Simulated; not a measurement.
# Sn3Se: a relaxation, part 2 of 2

Aim: relax the cell and atoms of Sn3Se.

DFT PBEsol, scalar-relativistic, plane waves, PAW. The steps go on from the part before.

## Step 3: Full relaxation

input.yaml reads:

```yaml
crystal:
  lattice:
    - [0.0, 3.733138, 3.733138]
    - [3.733138, 0.0, 3.733138]
    - [3.733138, 3.733138, 0.0]
  atoms:
    - { symbol: Sn, position: [0.25, 0.25, 0.25] }
    - { symbol: Sn, position: [0.75, 0.75, 0.75] }
    - { symbol: Sn, position: [0.5, 0.5, 0.5] }
    - { symbol: Se, position: [0.0, 0.0, 0.0] }
basis:
  ecutwfc: 420
kpoints:
  mp_grid: { grid: [10, 10, 10] }
hamiltonian:
  xc: pbesol
scf:
  occupations: { method: gaussian, width: 0.1 }
output:
  forces: true
  stress: true
  eigenvalues: true
  write_density: true
  write_potential: true
  elf: true
  volumetric_format: npy
relax:
  adjacent_minimum: "off"
  f_tol: 0.005
  max_steps: 80
  cell: { stress_tol: 0.05 }
```

The run is started by

```sh
> dft run input.yaml --threads 1 --pin off --max-ram 2560MiB --backend cpu --events-out ev --progress --plain --runs-dir out
```

Log:

```text
Warning: RAYON_NUM_THREADS=1 ignored (pool sized by the plan → 1); use --threads N
Engine: dft, x86_64-unknown-linux-gnu
Pseudopotentials: kind: paw
Pseudopotential: Sn, paw, valence charge 14, recommended cutoff 420 eV (normal), Sn.paw
Pseudopotential: Se, paw, valence charge 16, recommended cutoff 420 eV (normal), Se.paw
Functional definition: PBEsol
  exchange = pbesol_x
  correlation = pbesol_c
Crystal: 4 atoms, lattice volume = 104.052 Å³
Basis set: ecut = 420 eV, 2085 PW (Γ), exchange–correlation on 72×72×72 points (8 copies of the dense FFT grid, shifted against one another)
Bands: 35, of which v1, the nominal top of the filled ones, is band 29 counted from 1 (28 counted from 0)
Symmetry: 48 space group operations
Space group: Fm-3m (ITA 225), of the structure as read, at distance tolerance 4.7e-5 Å
k-points: 47 of 1000
Non-local potential: Sn, projectors of the file, l = 0: 2, l = 1: 2, l = 2: 2, l = 3: 2
Non-local potential: Se, projectors of the file, l = 0: 2, l = 1: 2, l = 2: 3, l = 3: 1
PAW form: soft (Blöchl's): semilocal exchange-correlation on the pseudo side does not see the compensation charge
PAW frozen core: Sn, regenerated for the run's functional, and the local potential with it (the file was generated under x = pbe(κ = 0.804, μ = 0.2195149727645171), c = pbe(β = 0.06672455060314922))
PAW frozen core: Se, regenerated for the run's functional, and the local potential with it (the file was generated under x = pbe(κ = 0.804, μ = 0.2195149727645171), c = pbe(β = 0.06672455060314922))
PAW one-centre angular grid: Sn, 590 points (default); XC on 64 Gauss nodes
PAW one-centre angular grid: Se, 590 points (default); XC on 64 Gauss nodes
Initial density: superposition of atomic densities (neutral atoms: chi_scale 0, normalization atom), corrected by the library's trained network
Initial wavefunctions: pseudopotential atomic-orbital guess
Functional: x = pbesol(κ = 0.804, μ = 0.12345679012345678), c = pbesol(β = 0.046)
SCF iter   1: F=—  HF=-23273.553266 eV  |F-HF|=—  |Δ(HF+E_count)|=         —  Δρ=2.55e-3  dr2=1.00e-2  ethr=1.77e-3  ⟨swp⟩=8.4  Hψ=7238  notcnv=0
preconditioner: auto → Kerker (q_TF=auto, 2.475 Å⁻¹)  [metal: Δε(μ)=0.013 eV  Ē_g=17.873 eV  σ=0.100 eV  W_gap=0.07  n_scr=26 (ndim 8)  ℏωp=25.2 eV  f_vac=0.000  D(μ)=2.51/eV (n_scr^D=14)]
SCF iter   2: F=—  HF=-23273.547489 eV  |F-HF|=—  |Δ(HF+E_count)|=   5.78e-3  Δρ=1.51e-3  dr2=3.41e-3  ethr=1.73e-5  ⟨swp⟩=2.3  Hψ=2662  notcnv=0
SCF iter   3: F=—  HF=-23273.546496 eV  |F-HF|=—  |Δ(HF+E_count)|=   9.93e-4  Δρ=4.19e-4  dr2=1.82e-4  ethr=5.88e-6  ⟨swp⟩=2.0  Hψ=2964  notcnv=0
SCF iter   4: F=—  HF=-23273.546385 eV  |F-HF|=—  |Δ(HF+E_count)|=   1.12e-4  Δρ=1.97e-4  dr2=7.38e-5  ethr=3.14e-7  ⟨swp⟩=2.0  Hψ=2970  notcnv=0
SCF iter   5: F=—  HF=-23273.546364 eV  |F-HF|=—  |Δ(HF+E_count)|=   2.03e-5  Δρ=1.13e-4  dr2=2.11e-5  ethr=1.27e-7  ⟨swp⟩=2.0  Hψ=2964  notcnv=0
SCF iter   6: F=—  HF=-23273.546358 eV  |F-HF|=—  |Δ(HF+E_count)|=   6.77e-6  Δρ=3.40e-5  dr2=1.38e-6  ethr=3.63e-8  ⟨swp⟩=2.0  Hψ=2251  notcnv=0
SCF iter   7: F=-23273.546357 eV  HF=-23273.546357 eV  |F-HF|=7.56e-9  |Δ(HF+E_count)|=   6.65e-7  Δρ=6.07e-6  dr2=3.50e-8  ethr=1.72e-10  ⟨swp⟩=11.3  Hψ=12708  notcnv=0
SCF 1 converged in 7 iterations: F = -23273.546357 eV  dr2 = 3.50e-8
relax step   1: F+E_penalty+E_count = -23273.54635700 eV  Δ(F+E_penalty+E_count) = +0.000e0 eV  max|allowed force component| = 6.939e-18 eV/Å  Δτ_max = 0.0000 Å  P = -3.173 GPa  Ω = 104.052 Å³  (7 SCF iters, dr2 threshold 1.00e-7 eV, accepted)
Crystal: 4 atoms, lattice volume = 96.048 Å³
Basis set: ecut = 420 eV, 1893 PW (Γ), exchange–correlation on 72×72×72 points (8 copies of the dense FFT grid, shifted against one another)
Initial density: handed on by an earlier stage of this run
Initial wavefunctions: those handed on with the density
iter 1 solved again at ethr=6.38e-5 eV; its pass at ethr=3.10e-3 eV (dr2=3.70e-2 eV) is discarded
SCF iter   1: F=—  HF=-23273.613894 eV  |F-HF|=—  |Δ(HF+E_count)|=         —  Δρ=3.63e-3  dr2=3.64e-2  ethr=6.38e-5  ⟨swp⟩=1.3  Hψ=8635  notcnv=0
preconditioner: auto → Kerker (q_TF=auto, 2.508 Å⁻¹)  [metal: Δε(μ)=0.034 eV  Ē_g=18.223 eV  σ=0.100 eV  W_gap=0.19  n_scr=26 (ndim 8)  ℏωp=26.3 eV  f_vac=0.000  D(μ)=2.25/eV (n_scr^D=14)]
SCF iter   2: F=—  HF=-23273.607615 eV  |F-HF|=—  |Δ(HF+E_count)|=   6.28e-3  Δρ=1.56e-3  dr2=7.20e-3  ethr=6.28e-5  ⟨swp⟩=1.7  Hψ=1708  notcnv=0
SCF iter   3: F=—  HF=-23273.605897 eV  |F-HF|=—  |Δ(HF+E_count)|=   1.72e-3  Δρ=6.22e-4  dr2=6.58e-4  ethr=1.24e-5  ⟨swp⟩=2.0  Hψ=2951  notcnv=0
SCF iter   4: F=—  HF=-23273.605747 eV  |F-HF|=—  |Δ(HF+E_count)|=   1.50e-4  Δρ=3.00e-4  dr2=8.48e-5  ethr=1.13e-6  ⟨swp⟩=2.0  Hψ=1940  notcnv=0
SCF iter   5: F=—  HF=-23273.605723 eV  |F-HF|=—  |Δ(HF+E_count)|=   2.37e-5  Δρ=5.24e-5  dr2=2.61e-6  ethr=1.46e-7  ⟨swp⟩=2.0  Hψ=1931  notcnv=0
SCF iter   6: F=-23273.605722 eV  HF=-23273.605722 eV  |F-HF|=1.14e-7  |Δ(HF+E_count)|=   6.23e-7  Δρ=1.00e-5  dr2=9.70e-8  ethr=6.90e-10  ⟨swp⟩=11.5  Hψ=13622  notcnv=0
SCF 2 converged in 6 iterations: F = -23273.605722 eV  dr2 = 9.70e-8
  Residual-converged pass: ⟨swp⟩=1.0  Hψ=1833  notcnv=0  max |occ|·‖R‖ = 7.0e-9 eV (tolerance 1.0e-8 eV)  dr2=9.70e-8  dr2_onsite=7.63e-8  max |Δocc| = 8.0e-11
relax step   2: F+E_penalty+E_count = -23273.60572207 eV  Δ(F+E_penalty+E_count) = -5.937e-2 eV  max|allowed force component| = 8.269e-17 eV/Å  Δτ_max = 0.0000 Å  P = +1.207 GPa  Ω = 96.048 Å³  energy of the carried Pulay correction = +1.584e-3 eV  (6 SCF iters, dr2 threshold 4.00e-7 eV, accepted)
Crystal: 4 atoms, lattice volume = 98.128 Å³
Basis set: ecut = 420 eV, 1917 PW (Γ), exchange–correlation on 72×72×72 points (8 copies of the dense FFT grid, shifted against one another)
iter 1 solved again at ethr=4.98e-6 eV; its pass at ethr=3.10e-3 eV (dr2=2.89e-3 eV) is discarded
SCF iter   1: F=—  HF=-23273.612676 eV  |F-HF|=—  |Δ(HF+E_count)|=         —  Δρ=9.94e-4  dr2=2.79e-3  ethr=4.98e-6  ⟨swp⟩=2.1  Hψ=8694  notcnv=0
preconditioner: auto → Kerker (q_TF=auto, 2.499 Å⁻¹)  [metal: Δε(μ)=0.039 eV  Ē_g=18.131 eV  σ=0.100 eV  W_gap=0.21  n_scr=26 (ndim 8)  ℏωp=26.0 eV  f_vac=0.000  D(μ)=2.23/eV (n_scr^D=14)]
SCF iter   2: F=—  HF=-23273.612198 eV  |F-HF|=—  |Δ(HF+E_count)|=   4.78e-4  Δρ=4.27e-4  dr2=5.49e-4  ethr=4.81e-6  ⟨swp⟩=1.6  Hψ=1704  notcnv=0
SCF iter   3: F=—  HF=-23273.612068 eV  |F-HF|=—  |Δ(HF+E_count)|=   1.30e-4  Δρ=1.72e-4  dr2=5.03e-5  ethr=9.46e-7  ⟨swp⟩=2.0  Hψ=2919  notcnv=0
SCF iter   4: F=—  HF=-23273.612058 eV  |F-HF|=—  |Δ(HF+E_count)|=   1.06e-5  Δρ=8.28e-5  dr2=6.54e-6  ethr=8.67e-8  ⟨swp⟩=2.0  Hψ=1961  notcnv=0
SCF iter   5: F=-23273.612056 eV  HF=-23273.612056 eV  |F-HF|=9.70e-8  |Δ(HF+E_count)|=   1.25e-6  Δρ=1.46e-5  dr2=2.10e-7  ethr=6.90e-10  ⟨swp⟩=8.7  Hψ=11587  notcnv=0
SCF 3 converged in 5 iterations: F = -23273.612056 eV  dr2 = 2.10e-7
relax step   3: F+E_penalty+E_count = -23273.61205623 eV  Δ(F+E_penalty+E_count) = -6.334e-3 eV  max|allowed force component| = 5.782e-17 eV/Å  Δτ_max = 0.0000 Å  P = -0.139 GPa  Ω = 98.128 Å³  energy of the carried Pulay correction = +1.160e-3 eV  (5 SCF iters, dr2 threshold 4.00e-7 eV, accepted)
Crystal: 4 atoms, lattice volume = 97.910 Å³
iter 1 solved again at ethr=5.49e-8 eV; its pass at ethr=3.10e-3 eV (dr2=3.19e-5 eV) is discarded
SCF iter   1: F=—  HF=-23273.612206 eV  |F-HF|=—  |Δ(HF+E_count)|=         —  Δρ=1.02e-4  dr2=2.87e-5  ethr=5.49e-8  ⟨swp⟩=2.9  Hψ=7886  notcnv=0
preconditioner: auto → Kerker (q_TF=auto, 2.500 Å⁻¹)  [metal: Δε(μ)=0.047 eV  Ē_g=18.145 eV  σ=0.100 eV  W_gap=0.26  n_scr=26 (ndim 8)  ℏωp=26.0 eV  f_vac=0.000  D(μ)=2.22/eV (n_scr^D=14)]
SCF iter   2: F=—  HF=-23273.612200 eV  |F-HF|=—  |Δ(HF+E_count)|=   6.02e-6  Δρ=4.36e-5  dr2=5.33e-6  ethr=4.95e-8  ⟨swp⟩=1.7  Hψ=1710  notcnv=0
SCF iter   3: F=—  HF=-23273.612199 eV  |F-HF|=—  |Δ(HF+E_count)|=   1.33e-6  Δρ=1.67e-5  dr2=3.98e-7  ethr=9.19e-9  ⟨swp⟩=2.0  Hψ=2950  notcnv=0
SCF iter   4: F=-23273.612199 eV  HF=-23273.612199 eV  |F-HF|=1.83e-8  |Δ(HF+E_count)|=   9.48e-8  Δρ=7.56e-6  dr2=4.71e-8  ethr=8.28e-11  ⟨swp⟩=10.6  Hψ=10780  notcnv=0
SCF 4 converged in 4 iterations: F = -23273.612199 eV  dr2 = 4.71e-8
relax step   4: F+E_penalty+E_count = -23273.61219873 eV  Δ(F+E_penalty+E_count) = -1.425e-4 eV  max|allowed force component| = 6.303e-17 eV/Å  Δτ_max = 0.0000 Å  P = -0.005 GPa  Ω = 97.910 Å³  energy of the carried Pulay correction = +1.204e-3 eV  (4 SCF iters, dr2 threshold 4.80e-8 eV, accepted)
Initial wavefunctions: pseudopotential atomic-orbital guess (no wavefunctions were taken with the density)
iter 1 solved again at ethr=4.03e-7 eV; its pass at ethr=3.10e-3 eV (dr2=2.34e-4 eV) is discarded
SCF iter   1: F=—  HF=-23273.610973 eV  |F-HF|=—  |Δ(HF+E_count)|=         —  Δρ=6.00e-5  dr2=5.48e-7  ethr=4.03e-7  ⟨swp⟩=3.0  Hψ=10821  notcnv=0
SCF iter   2: F=—  HF=-23273.610971 eV  |F-HF|=—  |Δ(HF+E_count)|=   1.27e-6  Δρ=3.12e-5  dr2=1.64e-7  ethr=9.45e-10  ⟨swp⟩=2.6  Hψ=3072  notcnv=0
SCF iter   3: F=—  HF=-23273.610972 eV  |F-HF|=—  |Δ(HF+E_count)|=   2.26e-7  Δρ=8.75e-6  dr2=2.36e-8  ethr=2.82e-10  ⟨swp⟩=2.0  Hψ=2782  notcnv=0
SCF iter   4: F=—  HF=-23273.610972 eV  |F-HF|=—  |Δ(HF+E_count)|=   1.23e-8  Δρ=1.20e-6  dr2=1.92e-9  ethr=4.06e-11  ⟨swp⟩=2.0  Hψ=3018  notcnv=0
SCF iter   5: F=—  HF=-23273.610972 eV  |F-HF|=—  |Δ(HF+E_count)|=   1.15e-9  Δρ=5.04e-7  dr2=1.50e-10  ethr=3.31e-12  ⟨swp⟩=2.0  Hψ=3003  notcnv=0
SCF iter   6: F=-23273.610972 eV  HF=-23273.610972 eV  |F-HF|=7.28e-12  |Δ(HF+E_count)|=  7.64e-11  Δρ=8.69e-8  dr2=1.02e-11  ethr=1.00e-12  ⟨swp⟩=6.6  Hψ=7481  notcnv=0
SCF 5 converged in 6 iterations: F = -23273.610972 eV  dr2 = 1.02e-11
relax step   5: F+E_penalty+E_count = -23273.61097156 eV  Δ(F+E_penalty+E_count) = +1.227e-3 eV  max|allowed force component| = 5.638e-17 eV/Å  Δτ_max = 0.0000 Å  P = -0.005 GPa  Ω = 97.910 Å³  stress off target by 5.09e-3 GPa  SCF on the basis re-selected at this cell (its energy is not comparable with the rows above)  (6 SCF iters)
basis re-selected at this cell: Δ(F+E_penalty+E_count) = +1.227e-3 eV, ΔP = +0.000 GPa vs the last step (what re-selecting the basis moved, of the pressure what is left beyond the Pulay correction that the steps carried, after the strain that the cell walked since its last selection, with what the two solves' SCF thresholds leave and, on support functions, any second-order correction that the steps lacked; it is no measure of the basis error at this ecutwfc). This SCF's stress stands 5.09e-3 GPa from its target on what of the cell is left free (relax.cell.stress_tol is 5.00e-2 GPa) and its largest allowed force component is 5.64e-17 eV/Å (relax.f_tol is 5.00e-3 eV/Å): within both
SCF converged after 6 iterations
Free energy (F): -23273.610972 eV
Harris-Foulkes:  -23273.610972 eV  (|F-HF|=7.28e-12)
Internal energy: -23273.599872 eV  (E = F + TS)
E sigma→0 (E₀):  -23273.605422 eV
Entropy (-TS):   -0.011100 eV (-2.775 meV/atom)
Fermi energy:    11.283160 eV
--- Per-component energies (eV) ---
  E_band       = -558.415670
  E_kinetic    = 678.654927
  E_local      = -4544.160438  (includes V_loc(G=0)·N_el)
  E_nonlocal   = -684.462891
  E_hartree    = 2611.056557
  E_xc         = -1243.050144
  E_vxc        = -390.935292  (∫ρ·V_xc dr)
  E_paw        = -14058.934030  (= ΣΔE_a)
  E_vpaw       = -839.624447  (= ΣTr[D̂ρ^β])
  E_aug_tail   = -0.000624  (compensation charges beyond the density's cutoff)
  E_ewald      = -6034.566198
  E_core_change = 1.862970  (= ΣΔE_core)
  E_smearing   = -0.011100  (= −TS)
  E_closure    = 0.000000  (closes the sum)
  Σ components = -23273.610972   (vs F -23273.610972, Δ=0.00e0)
--- Forces (eV/Å), atoms counted from 1 ---
  atom   1  Sn     0.00000000    -0.00000000    -0.00000000
  atom   2  Sn    -0.00000000     0.00000000     0.00000000
  atom   3  Sn     0.00000000    -0.00000000     0.00000000
  atom   4  Se     0.00000000    -0.00000000     0.00000000
  max |Σ_I F_I| component: 2.31e-18 eV/Å
--- Stress (GPa, compression-positive) ---
       -0.005093      -0.000000      -0.000000
       -0.000000      -0.005093      -0.000000
       -0.000000      -0.000000      -0.005093
  P = ⅓ Tr σ = -0.0051 GPa (-0.051 kbar)
--- Band table (eV; the first three rows and the last of 47) ---
  k-point 0: bands = ["-36.5245", "-36.5245", "-36.5245", "-36.5239", "-36.5239", "-10.2514", "-10.2514", "-10.2080", "-10.2080", "-10.2080", "-10.2032", "-10.2032", "-10.2032", "-10.1243", "-10.1243", "-9.9389", "-9.9389", "-9.9389", "-9.9382", "-9.9382", "-2.3576", "2.3256", "6.5067", "8.1869", "8.1869", "8.1869", "8.6891", "9.8001", "9.8001", "9.8001", "10.6386", "10.6386", "10.6386", "15.2793", "15.2793"]
  k-point 1: bands = ["-36.5245", "-36.5245", "-36.5245", "-36.5239", "-36.5239", "-10.2478", "-10.2478", "-10.2208", "-10.2143", "-10.2143", "-10.1978", "-10.1978", "-10.1884", "-10.1272", "-10.1272", "-9.9413", "-9.9396", "-9.9396", "-9.9369", "-9.9369", "-2.3110", "2.2915", "6.2529", "8.0087", "8.0843", "8.0843", "8.2054", "9.8531", "9.8531", "10.3439", "10.6700", "10.6700", "11.5551", "15.5898", "15.5898"]
  k-point 2: bands = ["-36.5245", "-36.5245", "-36.5245", "-36.5239", "-36.5239", "-10.2375", "-10.2375", "-10.2294", "-10.2226", "-10.2226", "-10.1918", "-10.1918", "-10.1753", "-10.1353", "-10.1353", "-9.9471", "-9.9431", "-9.9431", "-9.9323", "-9.9323", "-2.1810", "2.1962", "5.5472", "7.4479", "7.8943", "7.8943", "8.2401", "9.6681", "9.6681", "11.0970", "11.0970", "11.5183", "13.1917", "16.2568", "16.3662"]
  k-point 46: bands = ["-36.5245", "-36.5245", "-36.5245", "-36.5239", "-36.5239", "-10.2356", "-10.2335", "-10.2225", "-10.2147", "-10.2067", "-10.1986", "-10.1939", "-10.1675", "-10.1552", "-10.1431", "-9.9571", "-9.9515", "-9.9495", "-9.9318", "-9.9116", "-1.5890", "3.0082", "3.3684", "3.5740", "7.6086", "8.2346", "8.9845", "9.6299", "12.0251", "12.4037", "14.4260", "14.4976", "14.9759", "15.4175", "15.9263"]
--- Relaxed structure (4 steps of the walk, 4 accepted, 1 SCFs on fresh bases) ---
  F+E_penalty+E_count = -23273.61097156 eV   max|allowed force component| = 5.638e-17 eV/Å   (the final SCF, on the basis selected at the relaxed cell)
  cell:  # Å, volume = 97.9100 Å³
    - [6.718871510662131e-34, 3.6581854745845908, 3.6581854745845908]
    - [3.6581854745845908, -7.83348414285804e-34, 3.6581854745845908]
    - [3.6581854745845908, 3.6581854745845908, -2.8343006932981726e-34]
  atoms:
    - { symbol: Sn, position: [0.25, 0.25, 0.25] }
    - { symbol: Sn, position: [0.75, 0.75, 0.75] }
    - { symbol: Sn, position: [0.5, 0.5, 0.5] }
    - { symbol: Se, position: [4.3332878196750424e-35, -8.435662881610348e-36, -2.837602911588101e-35] }
```

Run time: 25 s. Hardware: 1 thread of Intel Xeon 6975P-C (Granite Rapids), shared host; peak memory 0.52 GiB.

Relaxation path:

```csv
step,energy from step 1 (eV/cell),largest force component (eV/Å),pressure (GPa),volume (Å³)
1,0.0000,0.0000,-3.17,104.05
2,-0.0594,0.0000,1.21,96.05
3,-0.0657,0.0000,-0.14,98.13
4,-0.0658,0.0000,-0.01,97.91
5,-0.0646,0.0000,-0.01,97.91
```

Step 1 is the start. Step 5 repeats the geometry before it on a plane-wave basis chosen anew for that cell, so its energy need not be comparable with the rows above.

Lengths and angles in the start's conventional setting:

|  | before | after | change |
| --- | --- | --- | --- |
| a (Å) | 7.466 | 7.316 | -2.0 % |
| b (Å) | 7.466 | 7.316 | -2.0 % |
| c (Å) | 7.466 | 7.316 | -2.0 % |
| volume (Å³/atom) | 26.01 | 24.48 | -5.9 % |
| shortest distance (Å) | 3.233 | 3.168 | -2.0 % |
| space group (0.01 Å) | Fm-3m | Fm-3m | same |

Forces and stress were held to the start's 48 operations: a distortion of lower symmetry was not tested.

Axes a, b and c in the maps are those of this run's conventional cell (a, b, c = 7.316, 7.316, 7.316 Å).

Density in a lattice plane of the grid's cell (edges 7.32 and 7.32 Å, at 0.000 of the third edge), which holds Sn and Se.

Values in e/Å³, 12 rows by 12 columns:
```
 2.84  0.78  0.19  0.09  0.18  0.92  3.16  0.92  0.18  0.09  0.19  0.77
 0.27  0.19  0.10  0.09  0.12  0.18  0.24  0.18  0.12  0.09  0.11  0.19
 0.09  0.09  0.09  0.09  0.09  0.09  0.09  0.09  0.09  0.10  0.09  0.09
 0.24  0.18  0.12  0.09  0.10  0.19  0.27  0.19  0.11  0.09  0.12  0.18
 3.16  0.92  0.18  0.09  0.19  0.78  2.84  0.77  0.19  0.09  0.18  0.92
16.56  3.16  0.24  0.09  0.27  2.84 45.31  2.84  0.27  0.09  0.24  3.16
 3.16  0.92  0.18  0.09  0.19  0.77  2.84  0.78  0.19  0.09  0.18  0.92
 0.24  0.18  0.12  0.09  0.11  0.19  0.27  0.19  0.10  0.09  0.12  0.18
 0.09  0.09  0.09  0.10  0.09  0.09  0.09  0.09  0.09  0.09  0.09  0.09
 0.27  0.19  0.11  0.09  0.12  0.18  0.24  0.18  0.12  0.09  0.10  0.19
 2.84  0.77  0.19  0.09  0.18  0.92  3.16  0.92  0.18  0.09  0.19  0.78
45.31  2.84  0.27  0.09  0.24  3.16 16.56  3.16  0.24  0.09  0.27  2.84
```
Columns run along the first of these edges and rows up along the second, over one cell in 12 and 12 even steps from the bottom left corner. Atoms in the plane (fractional): Sn at (0.00, 0.50), Sn at (0.50, 0.00), Se at (0.00, 0.00), Se at (0.50, 0.50).

ELF in the same plane.

Ten even steps from ' ' (0.00) to '@' (0.77):
```
++##@@@@##--..::====--      --====::..--##@@@@##
@@@@@@%%++::..::======------======::..::++%%@@@@
%%%%##++::....::--==============--::....::++##%%
==----::......::::--------------::::......::----
................................................
--------::::......::----==----::......::::------
========--::....::++##%%%%%%##++::....::--======
----======::..::++%%@@@@@@@@@@%%++::..::======--
    --====::..--##@@@@##++##@@@@##--..::====--  
    ::====::..--##@@@@==..==@@@@##--..::====::  
    --====::..--##@@@@##++##@@@@##--..::====--  
----======::..::++%%@@@@@@@@@@%%++::..::======--
========--::....::++##%%%%%%##++::....::--======
--------::::......::----==----::......::::------
................................................
==----::......::::--------------::::......::----
%%%%##++::....::--==============--::....::++##%%
@@@@@@%%++::..::======------======::..::++%%@@@@
++##@@@@##--..::====--      --====::..--##@@@@##
..==@@@@##--..::====::      ::====::..--##@@@@==
```
Columns run along the first of these edges and rows up along the second, over one cell in 24 and 20 even steps from the bottom left corner. Atoms in the plane (fractional): Sn at (0.00, 0.50), Sn at (0.50, 0.00), Se at (0.00, 0.00), Se at (0.50, 0.50).

Both are smooth fields of the valence electrons: close to the nuclei they are not physical.

The highest ELF values outside the cores: 0.79 in the shell around Se, 0.8 Å from Se.

## Step 4: What came out

This closing draws on all 2 parts. Changes of volume or cell count from the first structure of part 1.

```
                                                               quantity                                                                      value
                                            relaxed cell (conventional)  a = 7.316 Å, b = 7.316 Å, c = 7.316 Å, α = 90.00°, β = 90.00°, γ = 90.00°
                                                   space group (0.01 Å)                                                            Fm-3m (No. 225)
                                                                 volume                                                              24.48 Å³/atom
formation energy (elements from runs with the same settings, not shown)                                                              -0.01 eV/atom
                                                        gap on the mesh                                                               none (metal)
```

In words: Relaxation lowered the volume by 5.9 %.
